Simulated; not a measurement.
**Ti2C: convergence and cost**

The task, for Ti2C: sweep the mixing step, then sweep the length of the Broyden history.

Computed with an electronic-structure code (DFT PBE, scalar-relativistic, plane waves, PAW, unless a step's input says otherwise).

1 further run of the same task is left out (set aside as unsound or not needed).

## 1. The system as given

Symmetry: R-3m, No. 166, trigonal system. The conventional cell has a = 3.081 Å, b = 3.081 Å, c = 14.441 Å, α = 90.00°, β = 90.00°, γ = 120.00°. Ti (site symmetry 3m) has 3 C at 2.11 Å as nearest neighbours. C (site symmetry -3m) is surrounded by 6 Ti at 2.11 Å.

Coordinates:

```xyz
3
Lattice="1.5407 0.8895 4.8138 -1.5407 0.8895 4.8138 0.0000 -1.7790 4.8138" Properties=species:S:1:pos:R:3 pbc="T T T"
Ti    0.0000    0.0000    3.5453
Ti    0.0000    0.0000   10.8960
C     0.0000    0.0000    7.2207
```

The structure comes from the Materials Project (structure only); it is used as listed.

## 2. The base input

input.yaml

```yaml
crystal:
  lattice:
    - [1.540698181, 0.8895225095, 4.8137698526]
    - [-1.540698181, 0.8895225095, 4.8137698526]
    - [0.0, -1.779045019, 4.8137698526]
  atoms:
    - { symbol: Ti, position: [0.24549783, 0.24549783, 0.24549783] }
    - { symbol: Ti, position: [0.75450217, 0.75450217, 0.75450217] }
    - { symbol: C, position: [0.5, 0.5, 0.5] }
basis:
  ecutwfc: 420
kpoints:
  mp_grid: { grid: [18, 18, 18] }
hamiltonian:
  xc: pbe
scf:
  occupations: { method: gaussian, width: 0.1 }
output:
  forces: true
  stress: true
  eigenvalues: true
  populations: true
```

Its results, from an earlier run: -1750.7441 eV/atom at zero smearing, pressure 0.55 GPa, largest force 0.003 eV/Å, no gap on the mesh, in 7 SCF cycles and 27 s.

## 3. Mixing step set to 0.1

Edit input.yaml of step 2 so:

```diff
@@ -17,2 +17,6 @@
   occupations: { method: gaussian, width: 0.1 }
+  mixing: { beta: 0.1 }
+  max_iter: 120
+  lower_state_search: "off"
+  initial_density: { chi_scale: 0, normalization: atom }
 output:
@@ -21,2 +25 @@
   eigenvalues: true
-  populations: true
```

Started as:

```sh
$ dft run input.yaml --threads 1 --pin off --max-ram 2560MiB --backend cpu --events-out ev --progress --plain --runs-dir out
```

Standard output, cut to the lines that bear on the results:

```text
Warning: RAYON_NUM_THREADS=1 ignored (pool sized by the plan → 1); use --threads N
[...]
Pseudopotentials: kind: paw
Pseudopotential: Ti, paw, valence charge 12, recommended cutoff 420 eV (normal), Ti.paw
Pseudopotential: C, paw, valence charge 4, recommended cutoff 420 eV (normal), C.paw
Functional definition: PBE
[...]
Crystal: 3 atoms, lattice volume = 39.583 Å³
Basis set: ecut = 420 eV, 785 PW (Γ), FFT grids on a1−a3, a2−a3, a3, exchange–correlation on 48×48×72 points (8 copies of the dense FFT grid, shifted against one another)
Bands: 18, of which v1, the nominal top of the filled ones, is band 14 counted from 1 (13 counted from 0)
Symmetry: 12 space group operations
Space group: R-3m (ITA 166), of the structure as read, at distance tolerance 3.4e-5 Å
k-points: 580 of 5832
[...]
SCF iter   1: F=—  HF=-5255.944383 eV  |F-HF|=—  |Δ(HF+E_count)|=         —  Δρ=1.54e-1  dr2=1.65e1  ethr=3.10e-3  ⟨swp⟩=4.2  Hψ=40569  notcnv=0
[...]
SCF iter  10: F=-5252.237267 eV  HF=-5252.237267 eV  |F-HF|=7.24e-9  |Δ(HF+E_count)|=   2.85e-8  Δρ=3.51e-6  dr2=1.05e-8  ethr=3.57e-10  ⟨swp⟩=4.4  Hψ=34792  notcnv=0
[...]
SCF converged after 10 iterations
Free energy (F): -5252.237267 eV
[...]
E sigma→0 (E₀):  -5252.232385 eV
Entropy (-TS):   -0.009763 eV (-3.254 meV/atom)
Fermi energy:    13.305959 eV
[...]
--- Forces (eV/Å), atoms counted from 1 ---
  atom   1  Ti     0.00000000    -0.00000000     0.00325610
  atom   2  Ti     0.00000000     0.00000000    -0.00325610
  atom   3  C      0.00000000     0.00000000    -0.00000000
[...]
--- Stress (GPa, compression-positive) ---
        0.464315      -0.000000       0.000000
        0.000000       0.464315      -0.000000
        0.000000      -0.000000       0.733983
  P = ⅓ Tr σ = 0.5542 GPa (5.542 kbar)
--- Band table (eV; the first three rows and the last of 580) ---
  k-point 0: bands = ["-43.4278", "-43.3270", "-20.0120", "-19.4952", "-19.4952", "-19.4496", "-19.4191", "-19.4191", "1.9078", "8.4502", "10.7391", "10.7391", "11.2390", "13.7828", "13.7828", "14.3015", "15.2226", "15.2226"]
[...]
```

Wall time 29 s (1 thread of Arm Neoverse V1, shared host); peak memory 0.56 GiB.

Read-out: -1750.7441 eV/atom at zero smearing, pressure 0.55 GPa, largest force 0.003 eV/Å and no gap on the mesh.

## 4. Mixing step: 0.2

Edit input.yaml of step 3 so:

```diff
@@ -17,3 +17,3 @@
   occupations: { method: gaussian, width: 0.1 }
-  mixing: { beta: 0.1 }
+  mixing: { beta: 0.2 }
   max_iter: 120
```

Started as:

```sh
$ dft run input.yaml --threads 1 --pin off --max-ram 2560MiB --backend cpu --events-out ev --progress --plain --runs-dir out
```

Standard output, cut to the lines that bear on the results:

```text
Warning: RAYON_NUM_THREADS=1 ignored (pool sized by the plan → 1); use --threads N
[...]
Pseudopotentials: kind: paw
Pseudopotential: Ti, paw, valence charge 12, recommended cutoff 420 eV (normal), Ti.paw
Pseudopotential: C, paw, valence charge 4, recommended cutoff 420 eV (normal), C.paw
Functional definition: PBE
[...]
Crystal: 3 atoms, lattice volume = 39.583 Å³
Basis set: ecut = 420 eV, 785 PW (Γ), FFT grids on a1−a3, a2−a3, a3, exchange–correlation on 48×48×72 points (8 copies of the dense FFT grid, shifted against one another)
Bands: 18, of which v1, the nominal top of the filled ones, is band 14 counted from 1 (13 counted from 0)
Symmetry: 12 space group operations
Space group: R-3m (ITA 166), of the structure as read, at distance tolerance 3.4e-5 Å
k-points: 580 of 5832
[...]
SCF iter   1: F=—  HF=-5255.944383 eV  |F-HF|=—  |Δ(HF+E_count)|=         —  Δρ=1.54e-1  dr2=1.65e1  ethr=3.10e-3  ⟨swp⟩=4.2  Hψ=40569  notcnv=0
[...]
SCF iter  10: F=-5252.237267 eV  HF=-5252.237267 eV  |F-HF|=5.34e-9  |Δ(HF+E_count)|=   2.47e-8  Δρ=4.37e-6  dr2=7.23e-9  ethr=3.57e-10  ⟨swp⟩=4.3  Hψ=32499  notcnv=0
[...]
SCF converged after 10 iterations
Free energy (F): -5252.237267 eV
[...]
E sigma→0 (E₀):  -5252.232385 eV
Entropy (-TS):   -0.009763 eV (-3.254 meV/atom)
Fermi energy:    13.305999 eV
[...]
--- Forces (eV/Å), atoms counted from 1 ---
  atom   1  Ti     0.00000000    -0.00000000     0.00312268
  atom   2  Ti     0.00000000     0.00000000    -0.00312268
  atom   3  C     -0.00000000     0.00000000     0.00000000
[...]
--- Stress (GPa, compression-positive) ---
        0.464133       0.000000       0.000000
       -0.000000       0.464133      -0.000000
       -0.000000      -0.000000       0.733691
  P = ⅓ Tr σ = 0.5540 GPa (5.540 kbar)
--- Band table (eV; the first three rows and the last of 580) ---
  k-point 0: bands = ["-43.4277", "-43.3269", "-20.0119", "-19.4951", "-19.4951", "-19.4496", "-19.4190", "-19.4190", "1.9077", "8.4502", "10.7390", "10.7390", "11.2391", "13.7828", "13.7828", "14.3015", "15.2226", "15.2226"]
[...]
```

Wall time 28 s (1 thread of Arm Neoverse V1, shared host); peak memory 0.56 GiB.

This run gives -1750.7441 eV/atom at zero smearing, pressure 0.55 GPa, largest force 0.003 eV/Å and no gap on the mesh.

## 5. Mixing step set to 0.4

Edit input.yaml of step 4 so:

```diff
@@ -17,3 +17,3 @@
   occupations: { method: gaussian, width: 0.1 }
-  mixing: { beta: 0.2 }
+  mixing: { beta: 0.4 }
   max_iter: 120
```

Started as:

```sh
$ dft run input.yaml --threads 1 --pin off --max-ram 2560MiB --backend cpu --events-out ev --progress --plain --runs-dir out
```

Standard output, cut to the lines that bear on the results:

```text
Warning: RAYON_NUM_THREADS=1 ignored (pool sized by the plan → 1); use --threads N
[...]
Pseudopotentials: kind: paw
Pseudopotential: Ti, paw, valence charge 12, recommended cutoff 420 eV (normal), Ti.paw
Pseudopotential: C, paw, valence charge 4, recommended cutoff 420 eV (normal), C.paw
Functional definition: PBE
[...]
Crystal: 3 atoms, lattice volume = 39.583 Å³
Basis set: ecut = 420 eV, 785 PW (Γ), FFT grids on a1−a3, a2−a3, a3, exchange–correlation on 48×48×72 points (8 copies of the dense FFT grid, shifted against one another)
Bands: 18, of which v1, the nominal top of the filled ones, is band 14 counted from 1 (13 counted from 0)
Symmetry: 12 space group operations
Space group: R-3m (ITA 166), of the structure as read, at distance tolerance 3.4e-5 Å
k-points: 580 of 5832
[...]
SCF iter   1: F=—  HF=-5255.944383 eV  |F-HF|=—  |Δ(HF+E_count)|=         —  Δρ=1.54e-1  dr2=1.65e1  ethr=3.10e-3  ⟨swp⟩=4.2  Hψ=40569  notcnv=0
[...]
SCF iter   9: F=-5252.237267 eV  HF=-5252.237267 eV  |F-HF|=1.57e-9  |Δ(HF+E_count)|=   1.95e-8  Δρ=3.74e-6  dr2=4.96e-9  ethr=3.57e-10  ⟨swp⟩=5.3  Hψ=45410  notcnv=0
[...]
SCF converged after 9 iterations
Free energy (F): -5252.237267 eV
[...]
E sigma→0 (E₀):  -5252.232385 eV
Entropy (-TS):   -0.009763 eV (-3.254 meV/atom)
Fermi energy:    13.305971 eV
[...]
--- Forces (eV/Å), atoms counted from 1 ---
  atom   1  Ti     0.00000000    -0.00000000     0.00316142
  atom   2  Ti     0.00000000     0.00000000    -0.00316142
  atom   3  C     -0.00000000     0.00000000     0.00000000
[...]
--- Stress (GPa, compression-positive) ---
        0.464125      -0.000000      -0.000000
        0.000000       0.464125      -0.000000
        0.000000      -0.000000       0.733695
  P = ⅓ Tr σ = 0.5540 GPa (5.540 kbar)
--- Band table (eV; the first three rows and the last of 580) ---
  k-point 0: bands = ["-43.4278", "-43.3270", "-20.0120", "-19.4952", "-19.4952", "-19.4496", "-19.4191", "-19.4191", "1.9077", "8.4502", "10.7390", "10.7390", "11.2390", "13.7828", "13.7828", "14.3015", "15.2226", "15.2226"]
[...]
```

Wall time 25 s (1 thread of Arm Neoverse V1, shared host); peak memory 0.56 GiB.

Read-out: -1750.7441 eV/atom at zero smearing, pressure 0.55 GPa, largest force 0.003 eV/Å and no gap on the mesh.

## 6. Mixing step set to 0.8

Edit input.yaml of step 5 so:

```diff
@@ -17,3 +17,3 @@
   occupations: { method: gaussian, width: 0.1 }
-  mixing: { beta: 0.4 }
+  mixing: { beta: 0.8 }
   max_iter: 120
```

Started as:

```sh
$ dft run input.yaml --threads 1 --pin off --max-ram 2560MiB --backend cpu --events-out ev --progress --plain --runs-dir out
```

Standard output, cut to the lines that bear on the results:

```text
Warning: RAYON_NUM_THREADS=1 ignored (pool sized by the plan → 1); use --threads N
[...]
Pseudopotentials: kind: paw
Pseudopotential: Ti, paw, valence charge 12, recommended cutoff 420 eV (normal), Ti.paw
Pseudopotential: C, paw, valence charge 4, recommended cutoff 420 eV (normal), C.paw
Functional definition: PBE
[...]
Crystal: 3 atoms, lattice volume = 39.583 Å³
Basis set: ecut = 420 eV, 785 PW (Γ), FFT grids on a1−a3, a2−a3, a3, exchange–correlation on 48×48×72 points (8 copies of the dense FFT grid, shifted against one another)
Bands: 18, of which v1, the nominal top of the filled ones, is band 14 counted from 1 (13 counted from 0)
Symmetry: 12 space group operations
Space group: R-3m (ITA 166), of the structure as read, at distance tolerance 3.4e-5 Å
k-points: 580 of 5832
[...]
SCF iter   1: F=—  HF=-5255.944383 eV  |F-HF|=—  |Δ(HF+E_count)|=         —  Δρ=1.54e-1  dr2=1.65e1  ethr=3.10e-3  ⟨swp⟩=4.2  Hψ=40569  notcnv=0
[...]
SCF iter   9: F=-5252.237267 eV  HF=-5252.237267 eV  |F-HF|=5.56e-8  |Δ(HF+E_count)|=   9.64e-8  Δρ=1.33e-5  dr2=6.92e-8  ethr=3.57e-10  ⟨swp⟩=4.9  Hψ=39956  notcnv=0
[...]
SCF converged after 9 iterations
Free energy (F): -5252.237267 eV
[...]
E sigma→0 (E₀):  -5252.232385 eV
Entropy (-TS):   -0.009763 eV (-3.254 meV/atom)
Fermi energy:    13.305871 eV
[...]
--- Forces (eV/Å), atoms counted from 1 ---
  atom   1  Ti     0.00000000    -0.00000000     0.00329113
  atom   2  Ti     0.00000000     0.00000000    -0.00329113
  atom   3  C     -0.00000000    -0.00000000     0.00000000
[...]
--- Stress (GPa, compression-positive) ---
        0.464333      -0.000000       0.000000
        0.000000       0.464333      -0.000000
        0.000000      -0.000000       0.733791
  P = ⅓ Tr σ = 0.5542 GPa (5.542 kbar)
--- Band table (eV; the first three rows and the last of 580) ---
  k-point 0: bands = ["-43.4280", "-43.3272", "-20.0121", "-19.4954", "-19.4954", "-19.4498", "-19.4193", "-19.4193", "1.9078", "8.4502", "10.7390", "10.7390", "11.2390", "13.7827", "13.7827", "14.3014", "15.2225", "15.2225"]
[...]
```

Wall time 29 s (1 thread of Arm Neoverse V1, shared host); peak memory 0.56 GiB.

Result: -1750.7441 eV/atom at zero smearing, pressure 0.55 GPa, largest force 0.003 eV/Å and no gap on the mesh.

## 7. Mixing step set to 1

Edit input.yaml of step 6 so:

```diff
@@ -17,3 +17,3 @@
   occupations: { method: gaussian, width: 0.1 }
-  mixing: { beta: 0.8 }
+  mixing: { beta: 1.0 }
   max_iter: 120
```

Started as:

```sh
$ dft run input.yaml --threads 1 --pin off --max-ram 2560MiB --backend cpu --events-out ev --progress --plain --runs-dir out
```

Standard output, cut to the lines that bear on the results:

```text
Warning: RAYON_NUM_THREADS=1 ignored (pool sized by the plan → 1); use --threads N
[...]
Pseudopotentials: kind: paw
Pseudopotential: Ti, paw, valence charge 12, recommended cutoff 420 eV (normal), Ti.paw
Pseudopotential: C, paw, valence charge 4, recommended cutoff 420 eV (normal), C.paw
Functional definition: PBE
[...]
Crystal: 3 atoms, lattice volume = 39.583 Å³
Basis set: ecut = 420 eV, 785 PW (Γ), FFT grids on a1−a3, a2−a3, a3, exchange–correlation on 48×48×72 points (8 copies of the dense FFT grid, shifted against one another)
Bands: 18, of which v1, the nominal top of the filled ones, is band 14 counted from 1 (13 counted from 0)
Symmetry: 12 space group operations
Space group: R-3m (ITA 166), of the structure as read, at distance tolerance 3.4e-5 Å
k-points: 580 of 5832
[...]
SCF iter   1: F=—  HF=-5255.944383 eV  |F-HF|=—  |Δ(HF+E_count)|=         —  Δρ=1.54e-1  dr2=1.65e1  ethr=3.10e-3  ⟨swp⟩=4.2  Hψ=40569  notcnv=0
[...]
SCF iter   9: F=-5252.237267 eV  HF=-5252.237267 eV  |F-HF|=2.10e-8  |Δ(HF+E_count)|=   1.95e-7  Δρ=1.05e-5  dr2=4.52e-8  ethr=3.57e-10  ⟨swp⟩=5.3  Hψ=49629  notcnv=0
[...]
SCF converged after 9 iterations
Free energy (F): -5252.237267 eV
[...]
E sigma→0 (E₀):  -5252.232385 eV
Entropy (-TS):   -0.009763 eV (-3.254 meV/atom)
Fermi energy:    13.305919 eV
[...]
--- Forces (eV/Å), atoms counted from 1 ---
  atom   1  Ti     0.00000000    -0.00000000     0.00323772
  atom   2  Ti     0.00000000     0.00000000    -0.00323772
  atom   3  C     -0.00000000     0.00000000    -0.00000000
[...]
--- Stress (GPa, compression-positive) ---
        0.464259      -0.000000       0.000000
        0.000000       0.464259      -0.000000
        0.000000      -0.000000       0.733895
  P = ⅓ Tr σ = 0.5541 GPa (5.541 kbar)
--- Band table (eV; the first three rows and the last of 580) ---
  k-point 0: bands = ["-43.4279", "-43.3271", "-20.0121", "-19.4953", "-19.4953", "-19.4497", "-19.4192", "-19.4192", "1.9078", "8.4502", "10.7390", "10.7390", "11.2390", "13.7827", "13.7827", "14.3014", "15.2225", "15.2225"]
[...]
```

Wall time 30 s (1 thread of Arm Neoverse V1, shared host); peak memory 0.56 GiB.

This run gives -1750.7441 eV/atom at zero smearing, pressure 0.55 GPa, largest force 0.003 eV/Å and no gap on the mesh.

## 8. Summary: the mixing step

All start from plain superposed atomic densities.

```csv
mixing step,converged,SCF cycles,energy above the lowest (meV/atom),CPU time
0.1,yes,10,0.00,29 s
0.2,yes,10,0.00,28 s
0.4,yes,9,0.00,25 s
0.8,yes,9,0.00,29 s
1,yes,9,0.00,30 s
```

The times were taken beside other jobs on the same host; read them as orders of magnitude.

Residual dr2 (eV) at cycles 1, 3, 5 and 9:

```csv
mixing step,1,3,5,9
0.1,1.6e+01,4.5e-01,8.7e-03,1.4e-07
0.2,1.6e+01,4.1e-01,1.2e-02,1.4e-07
0.4,1.6e+01,3.6e-01,9.6e-03,5.0e-09
0.8,1.6e+01,3.8e-01,1.7e-03,6.9e-08
1,1.6e+01,4.1e-01,2.2e-03,4.5e-08
```

## 9. Length of the Broyden history set to 1

Edit input.yaml of step 7 so:

```diff
@@ -17,3 +17,3 @@
   occupations: { method: gaussian, width: 0.1 }
-  mixing: { beta: 1.0 }
+  mixing: { ndim: 1, algorithm: broyden }
   max_iter: 120
```

Started as:

```sh
$ dft run input.yaml --threads 1 --pin off --max-ram 2560MiB --backend cpu --events-out ev --progress --plain --runs-dir out
```

Standard output, cut to the lines that bear on the results:

```text
Warning: RAYON_NUM_THREADS=1 ignored (pool sized by the plan → 1); use --threads N
[...]
Pseudopotentials: kind: paw
Pseudopotential: Ti, paw, valence charge 12, recommended cutoff 420 eV (normal), Ti.paw
Pseudopotential: C, paw, valence charge 4, recommended cutoff 420 eV (normal), C.paw
Functional definition: PBE
[...]
Crystal: 3 atoms, lattice volume = 39.583 Å³
Basis set: ecut = 420 eV, 785 PW (Γ), FFT grids on a1−a3, a2−a3, a3, exchange–correlation on 48×48×72 points (8 copies of the dense FFT grid, shifted against one another)
Bands: 18, of which v1, the nominal top of the filled ones, is band 14 counted from 1 (13 counted from 0)
Symmetry: 12 space group operations
Space group: R-3m (ITA 166), of the structure as read, at distance tolerance 3.4e-5 Å
k-points: 580 of 5832
[...]
Stability not checked: this state was not tested for a lower state beside it, because the mixer in use, unlike msr1, does not test its closes by its own steps (another_mixer; see scf.mixing.algorithm and scf.lower_state_search)
Free energy (F): -5252.237267 eV
[...]
E sigma→0 (E₀):  -5252.232385 eV
Entropy (-TS):   -0.009763 eV (-3.254 meV/atom)
Fermi energy:    13.305963 eV
[...]
--- Forces (eV/Å), atoms counted from 1 ---
  atom   1  Ti     0.00000000    -0.00000000     0.00307251
  atom   2  Ti     0.00000000     0.00000000    -0.00307251
  atom   3  C     -0.00000000     0.00000000     0.00000000
[...]
--- Stress (GPa, compression-positive) ---
        0.463903       0.000000       0.000000
       -0.000000       0.463903      -0.000000
       -0.000000      -0.000000       0.733605
  P = ⅓ Tr σ = 0.5538 GPa (5.538 kbar)
--- Band table (eV; the first three rows and the last of 580) ---
  k-point 0: bands = ["-43.4278", "-43.3270", "-20.0120", "-19.4952", "-19.4952", "-19.4496", "-19.4191", "-19.4191", "1.9077", "8.4502", "10.7390", "10.7390", "11.2390", "13.7828", "13.7828", "14.3015", "15.2226", "15.2226"]
[...]
```

It took 30 s on 1 thread of Arm Neoverse V1, shared host; peak memory 0.57 GiB.

Read-out: -1750.7441 eV/atom at zero smearing, pressure 0.55 GPa, largest force 0.003 eV/Å and no gap on the mesh.

## 10. Length of the Broyden history set to 3

Edit input.yaml of step 9 so:

```diff
@@ -17,3 +17,3 @@
   occupations: { method: gaussian, width: 0.1 }
-  mixing: { ndim: 1, algorithm: broyden }
+  mixing: { ndim: 3, algorithm: broyden }
   max_iter: 120
```

Started as:

```sh
$ dft run input.yaml --threads 1 --pin off --max-ram 2560MiB --backend cpu --events-out ev --progress --plain --runs-dir out
```

Standard output, cut to the lines that bear on the results:

```text
Warning: RAYON_NUM_THREADS=1 ignored (pool sized by the plan → 1); use --threads N
[...]
Pseudopotentials: kind: paw
Pseudopotential: Ti, paw, valence charge 12, recommended cutoff 420 eV (normal), Ti.paw
Pseudopotential: C, paw, valence charge 4, recommended cutoff 420 eV (normal), C.paw
Functional definition: PBE
[...]
Crystal: 3 atoms, lattice volume = 39.583 Å³
Basis set: ecut = 420 eV, 785 PW (Γ), FFT grids on a1−a3, a2−a3, a3, exchange–correlation on 48×48×72 points (8 copies of the dense FFT grid, shifted against one another)
Bands: 18, of which v1, the nominal top of the filled ones, is band 14 counted from 1 (13 counted from 0)
Symmetry: 12 space group operations
Space group: R-3m (ITA 166), of the structure as read, at distance tolerance 3.4e-5 Å
k-points: 580 of 5832
[...]
Stability not checked: this state was not tested for a lower state beside it, because the mixer in use, unlike msr1, does not test its closes by its own steps (another_mixer; see scf.mixing.algorithm and scf.lower_state_search)
Free energy (F): -5252.237267 eV
[...]
E sigma→0 (E₀):  -5252.232385 eV
Entropy (-TS):   -0.009763 eV (-3.254 meV/atom)
Fermi energy:    13.305960 eV
[...]
--- Forces (eV/Å), atoms counted from 1 ---
  atom   1  Ti    -0.00000000    -0.00000000     0.00303387
  atom   2  Ti    -0.00000000     0.00000000    -0.00303387
  atom   3  C     -0.00000000     0.00000000     0.00000000
[...]
--- Stress (GPa, compression-positive) ---
        0.464020      -0.000000       0.000000
        0.000000       0.464020      -0.000000
        0.000000      -0.000000       0.733382
  P = ⅓ Tr σ = 0.5538 GPa (5.538 kbar)
--- Band table (eV; the first three rows and the last of 580) ---
  k-point 0: bands = ["-43.4278", "-43.3270", "-20.0120", "-19.4952", "-19.4952", "-19.4496", "-19.4191", "-19.4191", "1.9076", "8.4502", "10.7390", "10.7390", "11.2391", "13.7828", "13.7828", "14.3015", "15.2226", "15.2226"]
[...]
```

Run time: 29 s. Hardware: 1 thread of Arm Neoverse V1, shared host; peak memory 0.57 GiB.

Result: -1750.7441 eV/atom at zero smearing, pressure 0.55 GPa, largest force 0.003 eV/Å and no gap on the mesh.

(Part 1 of 2 ends here.)
